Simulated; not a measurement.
# DyAlB2: from a guess to a relaxed structure, part 4 of 4

Where does this trial cell of DyAlB2 go when cell and atoms are let free?

DFT PBE, scalar-relativistic, plane waves, PAW; 4f electrons in the core of a trivalent norm-conserving potential. The steps go on from the part before.

### 5 Relaxation on the finer mesh

The end of the coarse run is made exact in the group found at a tolerance of 0.06 Å and reduced to its primitive cell.

input.yaml reads:

```yaml
crystal:
  lattice:
    - [3.6344847533, 0.0, 0.0]
    - [-1.8172423766, 3.147556126, 0.0]
    - [0.0, 0.0, 6.5460818774]
  atoms:
    - { symbol: Dy, position: [0.6666666667, 0.3333333333, 0.0] }
    - { symbol: Al, position: [0.0, 0.0, 0.5] }
    - { symbol: B, position: [0.6666666667, 0.3333333333, 0.3820918437] }
    - { symbol: B, position: [0.6666666667, 0.3333333333, 0.6179081563] }
basis:
  ecutwfc: 630
kpoints:
  mp_grid: { grid: [12, 12, 8] }
hamiltonian:
  xc: pbe
  pseudopotentials:
    kind: paw
    paw: { Dy: "pseudopotentials/pbe/nc/lanthanide_3plus/Dy.nc.paw" }
scf:
  occupations: { method: gaussian, width: 0.1 }
output:
  forces: true
  stress: true
  eigenvalues: true
relax:
  adjacent_minimum: "off"
  f_tol: 0.01
  max_steps: 80
  cell: { stress_tol: 0.05 }
```

The run is started by

```console
> dft run input.yaml --threads 1 --pin off --max-ram 2560MiB --backend cpu --events-out ev --progress --plain --runs-dir out
```

Standard output:

```text
Warning: RAYON_NUM_THREADS=1 ignored (pool sized by the plan → 1); use --threads N
Dy: read from a norm-conserving record beside PAW files; such a site has no one-centre terms, and under a hybrid no exact exchange with its core (scaled_semilocal), whatever hamiltonian.pseudopotentials.frozen_core_exchange says
Engine: dft, x86_64-unknown-linux-gnu
Pseudopotentials: kind: paw
Pseudopotential: Dy, nc, valence charge 11, recommended cutoff 625.861884 eV (normal), <dir>
Pseudopotential: Al, paw, valence charge 3, recommended cutoff 420 eV (normal), Al.paw
Pseudopotential: B, paw, valence charge 3, recommended cutoff 420 eV (normal), B.paw
Functional definition: PBE
  parameter kappa = 0.804
  parameter beta = 0.06672455060314922
  exchange = pbe_x(kappa = kappa, mu = beta*pi^2/3)
  correlation = pbe_c(beta = beta)
Crystal: 4 atoms, lattice volume = 74.886 Å³
Basis set: ecut = 630 eV, 2697 PW (Γ), exchange–correlation on 60×60×108 points (8 copies of the dense FFT grid, shifted against one another)
Bands: 14, of which v1, the nominal top of the filled ones, is band 10 counted from 1 (9 counted from 0)
Symmetry: 12 space group operations
Space group: P-6m2 (ITA 187), of the structure as read, at distance tolerance 4.2e-5 Å
k-points: 95 of 1152 (time reversal used)
Non-local potential: Dy, projectors of the file, l = 0: 2, l = 1: 2, l = 2: 2, l = 3: 1
Non-local potential: Al, projectors of the file, l = 0: 2, l = 1: 2, l = 2: 1
Non-local potential: B, projectors of the file, l = 0: 2, l = 1: 2, l = 2: 1
PAW form: soft (Blöchl's): semilocal exchange-correlation on the pseudo side does not see the compensation charge
PAW one-centre angular grid: Al, 110 points (default); XC on 64 Gauss nodes
PAW one-centre angular grid: B, 110 points (default); XC on 64 Gauss nodes
Initial density: superposition of atomic densities (chi_scale 0.1, normalization cell, long waves kept (reshape's long-wave potential 0.12 eV rms))
Initial wavefunctions: pseudopotential atomic-orbital guess
Functional: x = pbe(κ = 0.804, μ = 0.2195149727645171), c = pbe(β = 0.06672455060314922)
SCF iter   1: F=—  HF=-2030.983387 eV  |F-HF|=—  |Δ(HF+E_count)|=         —  Δρ=7.43e-2  dr2=8.92e0  ethr=3.10e-3  ⟨swp⟩=6.4  Hψ=8519  notcnv=0
preconditioner: auto → Kerker (q_TF=auto, 2.189 Å⁻¹)  [metal: Δε(μ)=0.007 eV  Ē_g=6.495 eV  σ=0.100 eV  W_gap=0.04  n_scr=10 (ndim 8)  ℏωp=14.9 eV  f_vac=0.000  D(μ)=1.07/eV (n_scr^D=2)]
SCF iter   2: F=—  HF=-2028.999774 eV  |F-HF|=—  |Δ(HF+E_count)|=    1.98e0  Δρ=2.96e-2  dr2=1.06e0  ethr=3.10e-3  ⟨swp⟩=3.1  Hψ=3617  notcnv=0
SCF iter   3: F=—  HF=-2028.711749 eV  |F-HF|=—  |Δ(HF+E_count)|=   2.88e-1  Δρ=9.47e-3  dr2=1.23e-1  ethr=3.10e-3  ⟨swp⟩=2.8  Hψ=2714  notcnv=0
SCF iter   4: F=—  HF=-2028.689601 eV  |F-HF|=—  |Δ(HF+E_count)|=   2.21e-2  Δρ=2.06e-3  dr2=6.41e-3  ethr=6.15e-4  ⟨swp⟩=3.2  Hψ=2871  notcnv=0
SCF iter   5: F=—  HF=-2028.690173 eV  |F-HF|=—  |Δ(HF+E_count)|=   5.72e-4  Δρ=7.15e-4  dr2=6.21e-4  ethr=3.20e-5  ⟨swp⟩=2.8  Hψ=2574  notcnv=0
SCF iter   6: F=—  HF=-2028.690205 eV  |F-HF|=—  |Δ(HF+E_count)|=   3.22e-5  Δρ=2.01e-4  dr2=3.64e-5  ethr=3.10e-6  ⟨swp⟩=3.2  Hψ=2746  notcnv=0
SCF iter   7: F=—  HF=-2028.690186 eV  |F-HF|=—  |Δ(HF+E_count)|=   1.91e-5  Δρ=5.43e-5  dr2=2.56e-6  ethr=1.82e-7  ⟨swp⟩=2.8  Hψ=2458  notcnv=0
SCF iter   8: F=-2028.690186 eV  HF=-2028.690186 eV  |F-HF|=4.15e-9  |Δ(HF+E_count)|=   1.26e-7  Δρ=9.33e-6  dr2=6.02e-8  ethr=5.00e-10  ⟨swp⟩=8.9  Hψ=10640  notcnv=0
SCF 1 converged in 8 iterations: F = -2028.690186 eV  dr2 = 6.02e-8
relax step   1: F+E_penalty+E_count = -2028.69018565 eV  Δ(F+E_penalty+E_count) = +0.000e0 eV  max|allowed force component| = 6.828e-2 eV/Å  Δτ_max = 0.0000 Å  P = -0.385 GPa  Ω = 74.886 Å³  (8 SCF iters, dr2 threshold 1.00e-7 eV, accepted)
Crystal: 4 atoms, lattice volume = 74.323 Å³
Initial density: handed on by an earlier stage of this run
Initial wavefunctions: those handed on with the density
iter 1 solved again at ethr=2.80e-6 eV; its pass at ethr=3.10e-3 eV (dr2=5.60e-4 eV) is discarded
SCF iter   1: F=—  HF=-2028.691090 eV  |F-HF|=—  |Δ(HF+E_count)|=         —  Δρ=6.20e-4  dr2=5.59e-4  ethr=2.80e-6  ⟨swp⟩=3.1  Hψ=10708  notcnv=0
preconditioner: auto → Kerker (q_TF=auto, 2.192 Å⁻¹)  [metal: Δε(μ)=0.017 eV  Ē_g=5.768 eV  σ=0.100 eV  W_gap=0.09  n_scr=10 (ndim 8)  ℏωp=14.9 eV  f_vac=0.000  D(μ)=1.74/eV (n_scr^D=10)]
SCF iter   2: F=—  HF=-2028.690981 eV  |F-HF|=—  |Δ(HF+E_count)|=   1.10e-4  Δρ=3.07e-4  dr2=1.09e-4  ethr=2.80e-6  ⟨swp⟩=1.2  Hψ=1384  notcnv=0
SCF iter   3: F=—  HF=-2028.690944 eV  |F-HF|=—  |Δ(HF+E_count)|=   3.63e-5  Δρ=8.82e-5  dr2=9.12e-6  ethr=5.44e-7  ⟨swp⟩=2.6  Hψ=2121  notcnv=0
SCF iter   4: F=—  HF=-2028.690944 eV  |F-HF|=—  |Δ(HF+E_count)|=   4.35e-7  Δρ=2.90e-5  dr2=1.14e-6  ethr=4.56e-8  ⟨swp⟩=2.9  Hψ=2553  notcnv=0
SCF iter   5: F=-2028.690944 eV  HF=-2028.690944 eV  |F-HF|=1.16e-7  |Δ(HF+E_count)|=   6.96e-8  Δρ=1.00e-5  dr2=1.93e-7  ethr=2.00e-9  ⟨swp⟩=9.0  Hψ=7752  notcnv=0
SCF 2 converged in 5 iterations: F = -2028.690944 eV  dr2 = 1.93e-7
relax step   2: F+E_penalty+E_count = -2028.69094372 eV  Δ(F+E_penalty+E_count) = -7.581e-4 eV  max|allowed force component| = 1.642e-2 eV/Å  Δτ_max = 0.0034 Å  P = +0.074 GPa  Ω = 74.323 Å³  energy of the carried Pulay correction = +1.599e-4 eV  (5 SCF iters, dr2 threshold 4.00e-7 eV, accepted)
Crystal: 4 atoms, lattice volume = 74.392 Å³
iter 1 solved again at ethr=5.05e-7 eV; its pass at ethr=3.10e-3 eV (dr2=1.01e-4 eV) is discarded
SCF iter   1: F=—  HF=-2028.691143 eV  |F-HF|=—  |Δ(HF+E_count)|=         —  Δρ=2.95e-4  dr2=1.24e-4  ethr=5.05e-7  ⟨swp⟩=3.3  Hψ=10720  notcnv=0
preconditioner: auto → Kerker (q_TF=auto, 2.192 Å⁻¹)  [metal: Δε(μ)=0.017 eV  Ē_g=5.759 eV  σ=0.100 eV  W_gap=0.10  n_scr=10 (ndim 8)  ℏωp=14.9 eV  f_vac=0.000  D(μ)=1.77/eV (n_scr^D=10)]
SCF iter   2: F=—  HF=-2028.691107 eV  |F-HF|=—  |Δ(HF+E_count)|=   3.59e-5  Δρ=1.38e-4  dr2=2.42e-5  ethr=5.05e-7  ⟨swp⟩=1.4  Hψ=1464  notcnv=0
SCF iter   3: F=—  HF=-2028.691101 eV  |F-HF|=—  |Δ(HF+E_count)|=   5.80e-6  Δρ=3.14e-5  dr2=1.09e-6  ethr=1.21e-7  ⟨swp⟩=2.5  Hψ=2113  notcnv=0
SCF iter   4: F=-2028.691101 eV  HF=-2028.691101 eV  |F-HF|=6.15e-8  |Δ(HF+E_count)|=   1.93e-7  Δρ=9.02e-6  dr2=1.14e-7  ethr=1.69e-9  ⟨swp⟩=9.1  Hψ=8136  notcnv=0
SCF 3 converged in 4 iterations: F = -2028.691101 eV  dr2 = 1.14e-7
relax step   3: F+E_penalty+E_count = -2028.69110095 eV  Δ(F+E_penalty+E_count) = -1.572e-4 eV  max|allowed force component| = 4.019e-3 eV/Å  Δτ_max = 0.0012 Å  P = -0.008 GPa  Ω = 74.392 Å³  energy of the carried Pulay correction = +1.404e-4 eV  (4 SCF iters, dr2 threshold 3.39e-7 eV, accepted)
Initial wavefunctions: pseudopotential atomic-orbital guess (no wavefunctions were taken with the density)
iter 1 solved again at ethr=5.00e-7 eV; its pass at ethr=3.10e-3 eV (dr2=1.00e-4 eV) is discarded
SCF iter   1: F=—  HF=-2028.690977 eV  |F-HF|=—  |Δ(HF+E_count)|=         —  Δρ=1.47e-5  dr2=1.36e-7  ethr=5.00e-7  ⟨swp⟩=5.3  Hψ=13900  notcnv=0
eigensolver tolerance schedule: the retry pair's looser diagonalisation over-reported the residual by 732.75 of it (diagonalisation noise at 0.13 of the residual, at the tolerance the schedule requests for it); recorded, not acted on — ethr = c·dr2/N_el stays at c = 1.0e-1
preconditioner: auto → Kerker (q_TF=auto, 2.192 Å⁻¹)  [metal: Δε(μ)=0.017 eV  Ē_g=5.761 eV  σ=0.100 eV  W_gap=0.10  n_scr=10 (ndim 8)  ℏωp=14.9 eV  f_vac=0.000  D(μ)=1.76/eV (n_scr^D=10)]
SCF iter   2: F=—  HF=-2028.690965 eV  |F-HF|=—  |Δ(HF+E_count)|=   1.14e-5  Δρ=7.39e-6  dr2=2.86e-8  ethr=6.81e-10  ⟨swp⟩=3.7  Hψ=2990  notcnv=0
SCF iter   3: F=—  HF=-2028.690965 eV  |F-HF|=—  |Δ(HF+E_count)|=   4.72e-9  Δρ=2.10e-6  dr2=4.86e-9  ethr=1.43e-10  ⟨swp⟩=2.4  Hψ=2111  notcnv=0
SCF iter   4: F=—  HF=-2028.690965 eV  |F-HF|=—  |Δ(HF+E_count)|=  1.87e-10  Δρ=4.91e-7  dr2=1.16e-10  ethr=2.43e-11  ⟨swp⟩=2.6  Hψ=2333  notcnv=0
SCF iter   5: F=-2028.690965 eV  HF=-2028.690965 eV  |F-HF|=1.36e-12  |Δ(HF+E_count)|=  6.14e-11  Δρ=9.32e-8  dr2=9.92e-12  ethr=1.00e-12  ⟨swp⟩=9.2  Hψ=7964  notcnv=0
SCF 4 converged in 5 iterations: F = -2028.690965 eV  dr2 = 9.92e-12
relax step   4: F+E_penalty+E_count = -2028.69096521 eV  Δ(F+E_penalty+E_count) = +1.357e-4 eV  max|allowed force component| = 4.188e-3 eV/Å  Δτ_max = 0.0000 Å  P = -0.012 GPa  Ω = 74.392 Å³  stress off target by 1.25e-2 GPa  SCF on the basis re-selected at this cell (its energy is not comparable with the rows above)  (5 SCF iters)
basis re-selected at this cell: Δ(F+E_penalty+E_count) = +1.357e-4 eV, ΔP = -0.004 GPa vs the last step (what re-selecting the basis moved, of the pressure what is left beyond the Pulay correction that the steps carried, after the strain that the cell walked since its last selection, with what the two solves' SCF thresholds leave and, on support functions, any second-order correction that the steps lacked; it is no measure of the basis error at this ecutwfc). This SCF's stress stands 1.25e-2 GPa from its target on what of the cell is left free (relax.cell.stress_tol is 5.00e-2 GPa) and its largest allowed force component is 4.19e-3 eV/Å (relax.f_tol is 1.00e-2 eV/Å): within both
SCF converged after 5 iterations
Free energy (F): -2028.690965 eV
Harris-Foulkes:  -2028.690965 eV  (|F-HF|=1.36e-12)
Internal energy: -2028.682171 eV  (E = F + TS)
E sigma→0 (E₀):  -2028.686568 eV
Entropy (-TS):   -0.008795 eV (-2.199 meV/atom)
Fermi energy:    6.796423 eV
--- Per-component energies (eV) ---
  E_band       = -139.591291
  E_kinetic    = 402.464876
  E_local      = -762.842579  (includes V_loc(G=0)·N_el)
  E_nonlocal   = 59.370984
  E_hartree    = 236.390065
  E_xc         = -398.887290
  E_vxc        = -302.218373  (∫ρ·V_xc dr)
  E_paw        = -624.696277  (= ΣΔE_a)
  E_vpaw       = -9.146314  (= ΣTr[D̂ρ^β])
  E_aug_tail   = -0.000001  (compensation charges beyond the density's cutoff)
  E_ewald      = -940.481948
  E_smearing   = -0.008795  (= −TS)
  E_closure    = 0.000000  (closes the sum)
  Σ components = -2028.690965   (vs F -2028.690965, Δ=0.00e0)
--- Forces (eV/Å), atoms counted from 1 ---
  atom   1  Dy     0.00000000    -0.00000000    -0.00000000
  atom   2  Al     0.00000000     0.00000000     0.00000000
  atom   3  B     -0.00000000    -0.00000000     0.00418763
  atom   4  B     -0.00000000     0.00000000    -0.00418763
  max |Σ_I F_I| component: 1.65e-17 eV/Å
--- Stress (GPa, compression-positive) ---
       -0.012513       0.000000       0.000000
        0.000000      -0.012513      -0.000000
        0.000000       0.000000      -0.009981
  P = ⅓ Tr σ = -0.0117 GPa (-0.117 kbar)
--- Band table (eV; the first three rows and the last of 95) ---
  k-point 0: bands = ["-40.4592", "-16.1427", "-16.1427", "-16.1014", "-3.9384", "2.4218", "3.2184", "5.6493", "6.1188", "6.1188", "9.1318", "9.1318", "10.1150", "10.1150"]
  k-point 1: bands = ["-40.4592", "-16.1427", "-16.1427", "-16.1016", "-3.9221", "2.0528", "3.6395", "5.6457", "6.0989", "6.0989", "9.1342", "9.1342", "10.2401", "10.2401"]
  k-point 2: bands = ["-40.4592", "-16.1427", "-16.1427", "-16.1019", "-3.8816", "1.5640", "4.2653", "5.6304", "6.0530", "6.0530", "9.1407", "9.1407", "10.5951", "10.5951"]
  k-point 94: bands = ["-40.4283", "-16.4315", "-16.4312", "-16.0318", "-1.8538", "1.6350", "2.8069", "3.4953", "6.1734", "7.1013", "7.5094", "9.0624", "9.2183", "9.2492"]
--- Relaxed structure (3 steps of the walk, 3 accepted, 1 SCFs on fresh bases) ---
  F+E_penalty+E_count = -2028.69096521 eV   max|allowed force component| = 4.188e-3 eV/Å   (the final SCF, on the basis selected at the relaxed cell)
  cell:  # Å, volume = 74.3917 Å³
    - [3.62558575594472, -2.8796930316646808e-11, -2.798027914012626e-19]
    - [-1.8127928779474216, 3.139849368261534, 1.3990139569870756e-19]
    - [-5.039536843240214e-19, 1.7946258260770874e-33, 6.534874621895402]
  atoms:
    - { symbol: Dy, position: [0.6666666666666667, 0.33333333333333326, -1.5949107351956797e-34] }
    - { symbol: Al, position: [-3.4694469519536154e-17, -4.512622737738692e-34, 0.5] }
    - { symbol: B, position: [0.6666666666666667, 0.33333333333333326, 0.38174300471407885] }
    - { symbol: B, position: [0.6666666666666667, 0.33333333333333326, 0.6182569952859212] }
```

Run time: 3.8 min. Hardware: 1 thread of Intel Xeon at 2.50GHz (Skylake/Cascade Lake), shared host; peak memory 0.48 GiB.

Step by step:

| step | energy from step 1 (eV/cell) | largest force component (eV/Å) | pressure (GPa) | volume (Å³) |
| --- | --- | --- | --- | --- |
| 1 | 0.0000 | 0.0683 | -0.38 | 74.89 |
| 2 | -0.0008 | 0.0164 | 0.07 | 74.32 |
| 3 | -0.0009 | 0.0040 | -0.01 | 74.39 |
| 4 | -0.0008 | 0.0042 | -0.01 | 74.39 |

Step 1 is the start. Step 4 repeats the geometry before it on a plane-wave basis chosen anew for that cell, so its energy need not be comparable with the rows above.

|  | before | after | change |
| --- | --- | --- | --- |
| a (Å) | 3.634 | 3.626 | -0.2 % |
| b (Å) | 3.634 | 3.626 | -0.2 % |
| c (Å) | 6.546 | 6.535 | -0.2 % |
| volume (Å³/atom) | 18.72 | 18.60 | -0.7 % |
| shortest distance (Å) | 1.544 | 1.546 | +0.1 % |
| space group (0.01 Å) | P-6m2 | P-6m2 | same |

Forces and stress were held to the start's 12 operations: a distortion of lower symmetry was not tested.

### 6 Variant: mp_grid.grid [18, 18, 12], ecutwfc left out

input.yaml reads:

```yaml
crystal:
  lattice:
    - [3.6255857559, 0.0, 0.0]
    - [-1.8127928779, 3.1398493683, 0.0]
    - [0.0, 0.0, 6.5348746219]
  atoms:
    - { symbol: Dy, position: [0.6666666667, 0.3333333333, 0.0] }
    - { symbol: Al, position: [0.0, 0.0, 0.5] }
    - { symbol: B, position: [0.6666666667, 0.3333333333, 0.3817430047] }
    - { symbol: B, position: [0.6666666667, 0.3333333333, 0.6182569953] }
kpoints:
  mp_grid: { grid: [18, 18, 12] }
hamiltonian:
  xc: pbe
  pseudopotentials:
    kind: paw
    paw: { Dy: "pseudopotentials/pbe/nc/lanthanide_3plus/Dy.nc.paw" }
scf:
  occupations: { method: gaussian, width: 0.1 }
output:
  forces: true
  eigenvalues: true
  stress: true
```

The run is started by

```console
> dft run input.yaml --threads 1 --pin off --max-ram 2560MiB --backend cpu --events-out ev --progress --plain --runs-dir out
```

Standard output, shortened:

```text
Warning: RAYON_NUM_THREADS=1 ignored (pool sized by the plan → 1); use --threads N
Dy: read from a norm-conserving record beside PAW files; such a site has no one-centre terms, and under a hybrid no exact exchange with its core (scaled_semilocal), whatever hamiltonian.pseudopotentials.frozen_core_exchange says
[...]
Pseudopotentials: kind: paw
Pseudopotential: Dy, nc, valence charge 11, recommended cutoff 625.861884 eV (normal), <dir>
[...]
  atom   4  B      0.00000000    -0.00000000     0.00114450
[...]
--- Stress (GPa, compression-positive) ---
       -0.071381       0.000000      -0.000000
        0.000000      -0.071381       0.000000
       -0.000000       0.000000      -0.040239
  P = ⅓ Tr σ = -0.0610 GPa (-0.610 kbar)
--- Band table (eV; the first three rows and the last of 259) ---
  k-point 0: bands = ["-40.4549", "-16.1367", "-16.1367", "-16.1009", "-3.9445", "2.4167", "3.2181", "5.6486", "6.1121", "6.1121", "9.1383", "9.1383", "10.1129", "10.1129"]
[...]
```

Run time: 2.4 min. Hardware: 1 thread of Intel Xeon at 2.50GHz (Skylake/Cascade Lake), shared host; peak memory 0.7 GiB.

| run | ending | energy change | pressure (GPa) | gap (eV) | force (eV/Å) | cycles | time |
| --- | --- | --- | --- | --- | --- | --- | --- |
| step 5 | converged | 0 | 0.0 | 0.00 | 0.00 | - | 3.8 min |
| variant | converged | +0.1 meV/atom | -0.1 | 0.00 | 0.00 | 8 | 2.4 min |

Changing the k-point mesh and cutoff leaves the energy as it was (+0.1 meV/atom).

### 7 What came out

The summary covers parts 1 to 4. Changes of volume or cell count from the first structure of part 1.

| quantity | value |
| --- | --- |
| symmetry at the end (tolerance 0.05 Å) | space group P-6m2 (No. 187) |
| conventional cell | a = 3.626 Å, b = 3.626 Å, c = 6.535 Å, α = 90.00°, β = 90.00°, γ = 120.00° |
| volume | 18.60 Å³/atom |
| energy over the elements | +0.45 eV/atom |
| gap on the mesh | none (metal) |

In words: The space group P-6m2 (No. 187) is kept, and the volume per atom grows by 39.2 % from the first guess. With a positive formation energy it can't be a ground state. No finished test with a distortion of lower symmetry is shown, so the end may be a saddle point. Spin-orbit coupling is left out for Dy. The lanthanide's 4f electrons sit in the core of its potential, so it is trivalent by construction and shows no f bands or moments.

